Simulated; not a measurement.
# GeHBr (triplet): PBE, BLYP, r2SCAN, B97M-V, PBE0, B3LYP over vertical spin and charge gaps, def2-QZVPP

How well do these functionals follow the top wave-function level for GeHBr (triplet) over vertical spin and charge gaps?

Program: an electronic-structure code, Gaussian basis. Level of theory: def2-QZVPP, all electrons in the functionals. These are calculated values, not measurements.

The runs, in order: PBE, BLYP, r2SCAN, B97M-V, PBE0, B3LYP, at charge 0, triplet; charge 0, singlet; charge 0, quintet; charge 1, doublet; charge 1, quartet.

10 further runs of the same task are left out: 10 set aside as unsound or not needed.

### 1 What is computed

The geometry is a PBE0/def2-TZVP stationary point (not a proven minimum). No spin-orbit coupling is included. The filled d shell of Ge, Br may be among the frozen orbitals whatever the setting's name suggests; the logs give the count.

3 atoms, charge 0, spin multiplicity 3.

Atoms are counted from 1 here; the program's logs count them from 0.

Bond lengths: Ge1–Br2 2.300 Å, Ge1–H3 1.556 Å. Angles: Br2–Ge1–H3 115.8°.

No dispersion term is added; B97M-V holds VV10 nonlocal correlation. B3LYP takes the VWN-RPA correlation.

The geometry shown and the zero of energy belong to the point charge 0, triplet. The yardstick, RCCSD(T), and other wave-function levels (R restricted, U unrestricted, valence and pair active spaces) come from earlier runs.

### 2 PBE, charge 0, triplet

Contents of in.yaml:

```yaml
crystal:
  periodic: [false, false, false]
  atoms:
    - {symbol: Ge, position_ang: [0.000000, -0.482260, 0.527082]}
    - {symbol: Br, position_ang: [0.000000, -0.416051, -1.771802]}
    - {symbol: H, position_ang: [0.000000, 0.898312, 1.244719]}
basis:
  gaussian: {orbitals: "def2-QZVPP.json"}
magnetization: {spin_polarized: true, initial_magnetization: 2}
hamiltonian: {xc: {name: PBE}}
output: {orbitals: {seedname: orbitals}}
```

On the command line:

```sh
$ dft run in.yaml --threads 1 --pin off --events-out ev --progress --plain --max-ram 2393MiB
```

The program printed, cut to the lines that bear on the results:

```text
Functional definition: PBE
  name "PBE"
  cite "Perdew, Burke & Ernzerhof, Phys. Rev. Lett. 77, 3865 (1996) doi:10.1103/PhysRevLett.77.3865"
  parent pbe
[...]
1040 factors; their error is unknown
[...]
mean field -126563.31911709 eV, -4651.1161898543 hartree, gradient 2.8e-5 eV, S^2 2.002986; 0 other end points of the search recorded, 0 dependent functions left out
reference -126563.31915277 eV, -4651.1161911654 hartree; 35, 33 occupied and 173, 175 virtual orbitals, 1040 factors
Total energy: -126563.31915277 eV, -4651.1161911654 hartree
```

It took 6 s on 1 thread of Arm Neoverse V2, shared host; peak memory 0.27 GiB.

From the report: ⟨S²⟩ of the determinant 2.003 (pure triplet: 2.00).

### 3 PBE, charge 0, singlet

Changes to in.yaml since step 2:

```diff
@@ -8,3 +8,3 @@
   gaussian: {orbitals: "def2-QZVPP.json"}
-magnetization: {spin_polarized: true, initial_magnetization: 2}
+magnetization: {spin_polarized: true, initial_magnetization: 0}
 hamiltonian: {xc: {name: PBE}}
```

Launched as before.

The program printed, cut to the lines that bear on the results:

```text
Functional definition: PBE
  name "PBE"
  cite "Perdew, Burke & Ernzerhof, Phys. Rev. Lett. 77, 3865 (1996) doi:10.1103/PhysRevLett.77.3865"
  parent pbe
[...]
1040 factors; their error is unknown
[...]
mean field -126564.59137727 eV, -4651.1629445534 hartree, gradient 1.7e-5 eV, S^2 0.000000; 1 other end points of the search recorded, 0 dependent functions left out
reference -126564.59141035 eV, -4651.1629457690 hartree; 34, 34 occupied and 174, 174 virtual orbitals, 1040 factors
Total energy: -126564.59141035 eV, -4651.1629457690 hartree
```

It took 7.5 s on 1 thread of Arm Neoverse V2, shared host; peak memory 0.27 GiB.

From the report: ⟨S²⟩ of the determinant 0.000 (pure singlet: 0.00).

From charge 0, triplet: -29.3 kcal/mol.

### 4 PBE, charge 0, quintet

Changes to in.yaml since step 3:

```diff
@@ -8,3 +8,3 @@
   gaussian: {orbitals: "def2-QZVPP.json"}
-magnetization: {spin_polarized: true, initial_magnetization: 0}
+magnetization: {spin_polarized: true, initial_magnetization: 4}
 hamiltonian: {xc: {name: PBE}}
```

Same command.

The program printed, cut to the lines that bear on the results:

```text
Functional definition: PBE
  name "PBE"
  cite "Perdew, Burke & Ernzerhof, Phys. Rev. Lett. 77, 3865 (1996) doi:10.1103/PhysRevLett.77.3865"
  parent pbe
[...]
1040 factors; their error is unknown
[...]
mean field -126557.24762033 eV, -4650.8930664636 hartree, gradient 3.6e-6 eV, S^2 6.003513; 8 other end points of the search recorded, 0 dependent functions left out
reference -126557.24765657 eV, -4650.8930677954 hartree; 36, 32 occupied and 172, 176 virtual orbitals, 1040 factors
Total energy: -126557.24765657 eV, -4650.8930677954 hartree
```

It took 47 s on 1 thread of Arm Neoverse V2, shared host; peak memory 0.54 GiB.

From the report: ⟨S²⟩ of the determinant 6.004 (pure quintet: 6.00).

From charge 0, triplet: +140.0 kcal/mol.

### 5 PBE, charge 1, doublet

Changes to in.yaml since step 4:

```diff
@@ -8,3 +8,4 @@
   gaussian: {orbitals: "def2-QZVPP.json"}
-magnetization: {spin_polarized: true, initial_magnetization: 4}
+total_charge: 1
+magnetization: {spin_polarized: true, initial_magnetization: 1}
 hamiltonian: {xc: {name: PBE}}
```

Same command.

The program printed, cut to the lines that bear on the results:

```text
Functional definition: PBE
  name "PBE"
  cite "Perdew, Burke & Ernzerhof, Phys. Rev. Lett. 77, 3865 (1996) doi:10.1103/PhysRevLett.77.3865"
  parent pbe
[...]
1040 factors; their error is unknown
[...]
mean field -126555.88061513 eV, -4650.8428299491 hartree, gradient 2.9e-5 eV, S^2 0.753861; 1 other end points of the search recorded, 0 dependent functions left out
reference -126555.88065277 eV, -4650.8428313323 hartree; 34, 33 occupied and 174, 175 virtual orbitals, 1040 factors
Total energy: -126555.88065277 eV, -4650.8428313323 hartree
```

Wall time 10 s (1 thread of Arm Neoverse V2, shared host); peak memory 0.27 GiB.

From the report: ⟨S²⟩ of the determinant 0.754 (pure doublet: 0.75).

From charge 0, triplet: +171.5 kcal/mol.

### 6 PBE, charge 1, quartet

Changes to in.yaml since step 5:

```diff
@@ -9,3 +9,3 @@
 total_charge: 1
-magnetization: {spin_polarized: true, initial_magnetization: 1}
+magnetization: {spin_polarized: true, initial_magnetization: 3}
 hamiltonian: {xc: {name: PBE}}
```

Launched as before.

The program printed, cut to the lines that bear on the results:

```text
Functional definition: PBE
  name "PBE"
  cite "Perdew, Burke & Ernzerhof, Phys. Rev. Lett. 77, 3865 (1996) doi:10.1103/PhysRevLett.77.3865"
  parent pbe
[...]
1040 factors; their error is unknown
[...]
mean field -126552.13146033 eV, -4650.7050510516 hartree, gradient 8.2e-6 eV, S^2 3.754589; 6 other end points of the search recorded, 0 dependent functions left out
reference -126552.13150135 eV, -4650.7050525588 hartree; 35, 32 occupied and 173, 176 virtual orbitals, 1040 factors
Total energy: -126552.13150135 eV, -4650.7050525588 hartree
```

Wall time 41 s (1 thread of Arm Neoverse V2, shared host); peak memory 0.52 GiB.

From the report: ⟨S²⟩ of the determinant 3.755 (pure quartet: 3.75).

From charge 0, triplet: +258.0 kcal/mol.

### 7 BLYP, charge 0, triplet

Changes to in.yaml since step 6:

```diff
@@ -8,5 +8,3 @@
   gaussian: {orbitals: "def2-QZVPP.json"}
-total_charge: 1
-magnetization: {spin_polarized: true, initial_magnetization: 3}
-hamiltonian: {xc: {name: PBE}}
-output: {orbitals: {seedname: orbitals}}
+magnetization: {spin_polarized: true, initial_magnetization: 2}
+hamiltonian: {xc: {name: BLYP}}
```

The command is unchanged.

The program printed, cut to the lines that bear on the results:

```text
Functional definition: BLYP
  name "BLYP"
  cite "Becke, Phys. Rev. A 38, 3098 (1988) doi:10.1103/PhysRevA.38.3098"
  cite "Lee, Yang & Parr, Phys. Rev. B 37, 785 (1988) doi:10.1103/PhysRevB.37.785"
[...]
1040 factors; their error is unknown
[...]
mean field -126584.73317273 eV, -4651.9031418840 hartree, gradient 1.2e-5 eV, S^2 2.002529; 0 other end points of the search recorded, 0 dependent functions left out
reference -126584.73344766 eV, -4651.9031519874 hartree; 35, 33 occupied and 173, 175 virtual orbitals, 1040 factors
Total energy: -126584.73344766 eV, -4651.9031519874 hartree
```

Run time: 6 s. Hardware: 1 thread of Arm Neoverse V2, shared host; peak memory 0.27 GiB.

From the report: ⟨S²⟩ of the determinant 2.003 (pure triplet: 2.00).

### 8 BLYP, charge 0, singlet

Changes to in.yaml since step 7:

```diff
@@ -8,3 +8,3 @@
   gaussian: {orbitals: "def2-QZVPP.json"}
-magnetization: {spin_polarized: true, initial_magnetization: 2}
+magnetization: {spin_polarized: true, initial_magnetization: 0}
 hamiltonian: {xc: {name: BLYP}}
```

Same command.

The program printed, cut to the lines that bear on the results:

```text
Functional definition: BLYP
  name "BLYP"
  cite "Becke, Phys. Rev. A 38, 3098 (1988) doi:10.1103/PhysRevA.38.3098"
  cite "Lee, Yang & Parr, Phys. Rev. B 37, 785 (1988) doi:10.1103/PhysRevB.37.785"
[...]
1040 factors; their error is unknown
[...]
mean field -126586.17193016 eV, -4651.9560152443 hartree, gradient 1.7e-5 eV, S^2 0.000000; 1 other end points of the search recorded, 0 dependent functions left out
reference -126586.17220269 eV, -4651.9560252596 hartree; 34, 34 occupied and 174, 174 virtual orbitals, 1040 factors
Total energy: -126586.17220269 eV, -4651.9560252596 hartree
```

It took 7 s on 1 thread of Arm Neoverse V2, shared host; peak memory 0.27 GiB.

From the report: ⟨S²⟩ of the determinant 0.000 (pure singlet: 0.00).

From charge 0, triplet: -33.2 kcal/mol.

### 9 BLYP, charge 0, quintet

Changes to in.yaml since step 8:

```diff
@@ -8,3 +8,3 @@
   gaussian: {orbitals: "def2-QZVPP.json"}
-magnetization: {spin_polarized: true, initial_magnetization: 0}
+magnetization: {spin_polarized: true, initial_magnetization: 4}
 hamiltonian: {xc: {name: BLYP}}
```

The command is unchanged.

The program printed, cut to the lines that bear on the results:

```text
Functional definition: BLYP
  name "BLYP"
  cite "Becke, Phys. Rev. A 38, 3098 (1988) doi:10.1103/PhysRevA.38.3098"
  cite "Lee, Yang & Parr, Phys. Rev. B 37, 785 (1988) doi:10.1103/PhysRevB.37.785"
[...]
1040 factors; their error is unknown
[...]
mean field -126578.53204043 eV, -4651.6752544752 hartree, gradient 8.7e-6 eV, S^2 6.003153; 8 other end points of the search recorded, 0 dependent functions left out
reference -126578.53230271 eV, -4651.6752641137 hartree; 36, 32 occupied and 172, 176 virtual orbitals, 1040 factors
Total energy: -126578.53230271 eV, -4651.6752641137 hartree
```

Wall time 40 s (1 thread of Arm Neoverse V2, shared host); peak memory 0.55 GiB.

From the report: ⟨S²⟩ of the determinant 6.003 (pure quintet: 6.00).

From charge 0, triplet: +143.0 kcal/mol.

### 10 BLYP, charge 1, doublet

Changes to in.yaml since step 9:

```diff
@@ -8,3 +8,4 @@
   gaussian: {orbitals: "def2-QZVPP.json"}
-magnetization: {spin_polarized: true, initial_magnetization: 4}
+total_charge: 1
+magnetization: {spin_polarized: true, initial_magnetization: 1}
 hamiltonian: {xc: {name: BLYP}}
```

Same command.

The program printed, cut to the lines that bear on the results:

```text
Functional definition: BLYP
  name "BLYP"
  cite "Becke, Phys. Rev. A 38, 3098 (1988) doi:10.1103/PhysRevA.38.3098"
  cite "Lee, Yang & Parr, Phys. Rev. B 37, 785 (1988) doi:10.1103/PhysRevB.37.785"
[...]
1040 factors; their error is unknown
[...]
mean field -126577.52754644 eV, -4651.6383400020 hartree, gradient 2.2e-5 eV, S^2 0.753440; 4 other end points of the search recorded, 0 dependent functions left out
reference -126577.52782534 eV, -4651.6383502513 hartree; 34, 33 occupied and 174, 175 virtual orbitals, 1040 factors
Total energy: -126577.52782534 eV, -4651.6383502513 hartree
```

Run time: 19 s. Hardware: 1 thread of Arm Neoverse V2, shared host; peak memory 0.46 GiB.

From the report: ⟨S²⟩ of the determinant 0.753 (pure doublet: 0.75).

From charge 0, triplet: +166.2 kcal/mol.

### 11 BLYP, charge 1, quartet

Changes to in.yaml since step 10:

```diff
@@ -9,3 +9,3 @@
 total_charge: 1
-magnetization: {spin_polarized: true, initial_magnetization: 1}
+magnetization: {spin_polarized: true, initial_magnetization: 3}
 hamiltonian: {xc: {name: BLYP}}
```

Same command.

The program printed, cut to the lines that bear on the results:

```text
Functional definition: BLYP
  name "BLYP"
  cite "Becke, Phys. Rev. A 38, 3098 (1988) doi:10.1103/PhysRevA.38.3098"
  cite "Lee, Yang & Parr, Phys. Rev. B 37, 785 (1988) doi:10.1103/PhysRevB.37.785"
[...]
1040 factors; their error is unknown
[...]
mean field -126573.64295187 eV, -4651.4955837845 hartree, gradient 6.6e-6 eV, S^2 3.753920; 6 other end points of the search recorded, 0 dependent functions left out
reference -126573.64323392 eV, -4651.4955941497 hartree; 35, 32 occupied and 173, 176 virtual orbitals, 1040 factors
Total energy: -126573.64323392 eV, -4651.4955941497 hartree
```

It took 36 s on 1 thread of Arm Neoverse V2, shared host; peak memory 0.52 GiB.

From the report: ⟨S²⟩ of the determinant 3.754 (pure quartet: 3.75).

From charge 0, triplet: +255.7 kcal/mol.

### 12 r2SCAN, charge 0, triplet

Changes to in.yaml since step 11:

```diff
@@ -8,4 +8,3 @@
   gaussian: {orbitals: "def2-QZVPP.json"}
-total_charge: 1
-magnetization: {spin_polarized: true, initial_magnetization: 3}
-hamiltonian: {xc: {name: BLYP}}
+magnetization: {spin_polarized: true, initial_magnetization: 2}
+hamiltonian: {xc: {name: r2SCAN}}
```

Same command.

The program printed, cut to the lines that bear on the results:

```text
Functional definition: r2SCAN
  name "r2SCAN"
  cite "Furness, Kaplan, Ning, Perdew & Sun, J. Phys. Chem. Lett. 11, 8208 (2020) doi:10.1021/acs.jpclett.0c02405"
  cite "Furness, Kaplan, Ning, Perdew & Sun, J. Phys. Chem. Lett. 11, 9248 (2020) doi:10.1021/acs.jpclett.0c03077"
  parent r2scan
[...]
1040 factors; their error is unknown
[...]
mean field -126581.67579803 eV, -4651.7907854360 hartree, gradient 8.2e-5 eV, S^2 2.006361; 0 other end points of the search recorded, 0 dependent functions left out
reference -126581.67581251 eV, -4651.7907859682 hartree; 35, 33 occupied and 173, 175 virtual orbitals, 1040 factors
Total energy: -126581.67581251 eV, -4651.7907859682 hartree
```

It took 14 s on 1 thread of Arm Neoverse V2, shared host; peak memory 0.31 GiB.

From the report: ⟨S²⟩ of the determinant 2.006 (pure triplet: 2.00).

### 13 r2SCAN, charge 0, singlet

Changes to in.yaml since step 12:

```diff
@@ -8,3 +8,3 @@
   gaussian: {orbitals: "def2-QZVPP.json"}
-magnetization: {spin_polarized: true, initial_magnetization: 2}
+magnetization: {spin_polarized: true, initial_magnetization: 0}
 hamiltonian: {xc: {name: r2SCAN}}
```

Launched as before.

The program printed, cut to the lines that bear on the results:

```text
Functional definition: r2SCAN
  name "r2SCAN"
  cite "Furness, Kaplan, Ning, Perdew & Sun, J. Phys. Chem. Lett. 11, 8208 (2020) doi:10.1021/acs.jpclett.0c02405"
  cite "Furness, Kaplan, Ning, Perdew & Sun, J. Phys. Chem. Lett. 11, 9248 (2020) doi:10.1021/acs.jpclett.0c03077"
  parent r2scan
[...]
1040 factors; their error is unknown
[...]
mean field -126582.74565356 eV, -4651.8301019016 hartree, gradient 1.2e-5 eV, S^2 0.000000; 1 other end points of the search recorded, 0 dependent functions left out
reference -126582.74566709 eV, -4651.8301023989 hartree; 34, 34 occupied and 174, 174 virtual orbitals, 1040 factors
Total energy: -126582.74566709 eV, -4651.8301023989 hartree
```

Wall time 33 s (1 thread of Arm Neoverse V2, shared host); peak memory 0.52 GiB.

From the report: ⟨S²⟩ of the determinant 0.000 (pure singlet: 0.00).

From charge 0, triplet: -24.7 kcal/mol.

### 14 r2SCAN, charge 0, quintet

Changes to in.yaml since step 13:

```diff
@@ -8,3 +8,3 @@
   gaussian: {orbitals: "def2-QZVPP.json"}
-magnetization: {spin_polarized: true, initial_magnetization: 0}
+magnetization: {spin_polarized: true, initial_magnetization: 4}
 hamiltonian: {xc: {name: r2SCAN}}
```

Same command.

The program printed, cut to the lines that bear on the results:

```text
Functional definition: r2SCAN
  name "r2SCAN"
  cite "Furness, Kaplan, Ning, Perdew & Sun, J. Phys. Chem. Lett. 11, 8208 (2020) doi:10.1021/acs.jpclett.0c02405"
  cite "Furness, Kaplan, Ning, Perdew & Sun, J. Phys. Chem. Lett. 11, 9248 (2020) doi:10.1021/acs.jpclett.0c03077"
  parent r2scan
[...]
1040 factors; their error is unknown
[...]
mean field -126575.55926057 eV, -4651.5660068303 hartree, gradient 1.5e-6 eV, S^2 6.008110; 7 other end points of the search recorded, 0 dependent functions left out
reference -126575.55927486 eV, -4651.5660073556 hartree; 36, 32 occupied and 172, 176 virtual orbitals, 1040 factors
Total energy: -126575.55927486 eV, -4651.5660073556 hartree
```

It took 1.9 min on 1 thread of Arm Neoverse V2, shared host; peak memory 0.55 GiB.

From the report: ⟨S²⟩ of the determinant 6.008 (pure quintet: 6.00).

From charge 0, triplet: +141.1 kcal/mol.

### 15 r2SCAN, charge 1, doublet

Changes to in.yaml since step 14:

```diff
@@ -8,3 +8,4 @@
   gaussian: {orbitals: "def2-QZVPP.json"}
-magnetization: {spin_polarized: true, initial_magnetization: 4}
+total_charge: 1
+magnetization: {spin_polarized: true, initial_magnetization: 1}
 hamiltonian: {xc: {name: r2SCAN}}
```

Launched as before.

The program printed, cut to the lines that bear on the results:

```text
Functional definition: r2SCAN
  name "r2SCAN"
  cite "Furness, Kaplan, Ning, Perdew & Sun, J. Phys. Chem. Lett. 11, 8208 (2020) doi:10.1021/acs.jpclett.0c02405"
  cite "Furness, Kaplan, Ning, Perdew & Sun, J. Phys. Chem. Lett. 11, 9248 (2020) doi:10.1021/acs.jpclett.0c03077"
  parent r2scan
[...]
1040 factors; their error is unknown
[...]
mean field -126573.98732497 eV, -4651.5082392627 hartree, gradient 2.9e-5 eV, S^2 0.759348; 0 other end points of the search recorded, 0 dependent functions left out
reference -126573.98733982 eV, -4651.5082398082 hartree; 34, 33 occupied and 174, 175 virtual orbitals, 1040 factors
Total energy: -126573.98733982 eV, -4651.5082398082 hartree
```

It took 14 s on 1 thread of Arm Neoverse V2, shared host; peak memory 0.31 GiB.

From the report: ⟨S²⟩ of the determinant 0.759 (pure doublet: 0.75).

From charge 0, triplet: +177.3 kcal/mol.

### 16 r2SCAN, charge 1, quartet

Changes to in.yaml since step 15:

```diff
@@ -9,3 +9,3 @@
 total_charge: 1
-magnetization: {spin_polarized: true, initial_magnetization: 1}
+magnetization: {spin_polarized: true, initial_magnetization: 3}
 hamiltonian: {xc: {name: r2SCAN}}
```

Launched as before.

The program printed, cut to the lines that bear on the results:

```text
Functional definition: r2SCAN
  name "r2SCAN"
  cite "Furness, Kaplan, Ning, Perdew & Sun, J. Phys. Chem. Lett. 11, 8208 (2020) doi:10.1021/acs.jpclett.0c02405"
  cite "Furness, Kaplan, Ning, Perdew & Sun, J. Phys. Chem. Lett. 11, 9248 (2020) doi:10.1021/acs.jpclett.0c03077"
  parent r2scan
[...]
1040 factors; their error is unknown
[...]
mean field -126570.45167796 eV, -4651.3783066314 hartree, gradient 1.4e-6 eV, S^2 3.759880; 6 other end points of the search recorded, 0 dependent functions left out
reference -126570.45169400 eV, -4651.3783072210 hartree; 35, 32 occupied and 173, 176 virtual orbitals, 1040 factors
Total energy: -126570.45169400 eV, -4651.3783072210 hartree
```

Wall time 2.1 min (1 thread of Arm Neoverse V2, shared host); peak memory 0.56 GiB.

From the report: ⟨S²⟩ of the determinant 3.760 (pure quartet: 3.75).

From charge 0, triplet: +258.8 kcal/mol.

### 17 B97M-V, charge 0, triplet

Changes to in.yaml since step 16:

```diff
@@ -8,4 +8,3 @@
   gaussian: {orbitals: "def2-QZVPP.json"}
-total_charge: 1
-magnetization: {spin_polarized: true, initial_magnetization: 3}
-hamiltonian: {xc: {name: r2SCAN}}
+magnetization: {spin_polarized: true, initial_magnetization: 2}
+hamiltonian: {xc: {name: B97M-V}}
```

The command is unchanged.

The program printed, cut to the lines that bear on the results:

```text
Functional definition: B97M-V
  name "B97M-V"
  cite "Mardirossian & Head-Gordon, J. Chem. Phys. 142, 074111 (2015) doi:10.1063/1.4907719"
  cite "Becke, J. Chem. Phys. 107, 8554 (1997) doi:10.1063/1.475007"
  cite "Vydrov & Van Voorhis, J. Chem. Phys. 133, 244103 (2010) doi:10.1063/1.3521275"
  # Of w^i u^j: cxij and so on, Table III.
[...]
  gx(w, u) = cx00 + cx01*u + cx02*u^2 + (cx10 + cx11*u)*w
[...]
      + integral(e_c_pw_mod_opposite_spin*gos(b97_w_opposite, b97_u_opposite)) + vv10(b, c)
1040 factors; their error is unknown
[...]
mean field -126558.84444013 eV, -4650.9517485089 hartree, gradient 4.8e-5 eV, S^2 2.003723; 0 other end points of the search recorded, 0 dependent functions left out
reference -126558.84449186 eV, -4650.9517504101 hartree; 35, 33 occupied and 173, 175 virtual orbitals, 1040 factors
Total energy: -126558.84449186 eV, -4650.9517504101 hartree
```

Wall time 27 s (1 thread of Arm Neoverse V2, shared host); peak memory 0.38 GiB.

From the report: ⟨S²⟩ of the determinant 2.004 (pure triplet: 2.00).

### 18 B97M-V, charge 0, singlet

Changes to in.yaml since step 17:

```diff
@@ -8,3 +8,3 @@
   gaussian: {orbitals: "def2-QZVPP.json"}
-magnetization: {spin_polarized: true, initial_magnetization: 2}
+magnetization: {spin_polarized: true, initial_magnetization: 0}
 hamiltonian: {xc: {name: B97M-V}}
```

Launched as before.

The program printed, cut to the lines that bear on the results:

```text
Functional definition: B97M-V
  name "B97M-V"
  cite "Mardirossian & Head-Gordon, J. Chem. Phys. 142, 074111 (2015) doi:10.1063/1.4907719"
  cite "Becke, J. Chem. Phys. 107, 8554 (1997) doi:10.1063/1.475007"
  cite "Vydrov & Van Voorhis, J. Chem. Phys. 133, 244103 (2010) doi:10.1063/1.3521275"
  # Of w^i u^j: cxij and so on, Table III.
[...]
  gx(w, u) = cx00 + cx01*u + cx02*u^2 + (cx10 + cx11*u)*w
[...]
      + integral(e_c_pw_mod_opposite_spin*gos(b97_w_opposite, b97_u_opposite)) + vv10(b, c)
1040 factors; their error is unknown
[...]
mean field -126560.20619695 eV, -4651.0017921492 hartree, gradient 1.5e-5 eV, S^2 0.000000; 1 other end points of the search recorded, 0 dependent functions left out
reference -126560.20624566 eV, -4651.0017939393 hartree; 34, 34 occupied and 174, 174 virtual orbitals, 1040 factors
Total energy: -126560.20624566 eV, -4651.0017939393 hartree
```

Wall time 30 s (1 thread of Arm Neoverse V2, shared host); peak memory 0.39 GiB.

From the report: ⟨S²⟩ of the determinant 0.000 (pure singlet: 0.00).

From charge 0, triplet: -31.4 kcal/mol.

[end of part 1 of 2]
